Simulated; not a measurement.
# Br⁵⁺ in [Ar] 3d10 4s2: an all-electron calculation

What are the levels of the bromine ion Br5+, how large are its shells, and how does its energy divide?

Program: a radial shooting solver on a logarithmic mesh, Libxc functionals. Level of theory: scalar-relativistic Kohn-Sham, PBEsol, spin-polarised, spherical densities, point nucleus. These are calculated values, not measurements, unless marked.

**1. Starting point**

```
element       : bromine (Z = 35)
charge        : +5
electrons     : 30
configuration : [Ar] 3d10 4s2
```

Outer shells as boxes (Hund's rule):

Br⁵⁺
```
[Ar] core
3d [↑↓][↑↓][↑↓][↑↓][↑↓]
4s [↑↓]
```

**2. The calculation**

Settings of this run:

```text
Z 35
configuration [Ar] 3d10 4s2 4p0 5s0
relativity scalar-relativistic
functional pbe_sol,pbe_sol
spin polarised
nucleus point
c 137.035999084
```

Command:

```console
python run_ks.py task.json out
```

All runs below come from this command, one after another.

Q: Predict the outcome of this run.

The runs gave:

```
                        quantity                   value
                    total energy     -2598.28876 hartree
exchange-correlation share of it                  3.40 %
                            −T/E                  1.0217
          highest occupied level          4s, -81.055 eV
    most extended occupied level  4s up, <r> = 1.46 bohr
 radius at density 0.001 e/bohr³               2.75 bohr
    maxima of the radial density                       3
         ionisation energy, NIST         87.39 (exp.) eV
```

**Reading.** The radial density shows 3 maxima for 4 occupied principal shells; where shells overlap, one shows as a shoulder or not at all. −T/E is 1.022: with relativity the kinetic term as defined here no longer equals −E. Minus the highest eigenvalue, 81.055 eV, is 93 % of the tabulated ionisation energy (87.39 eV). 

**Sources of the measured values.**

NIST reports: ionisation energy of Br⁵⁺ 87.39 ± 0.025 eV.

Run time: the run behind this needed 0.17 s of wall time on one thread (processor not recorded).
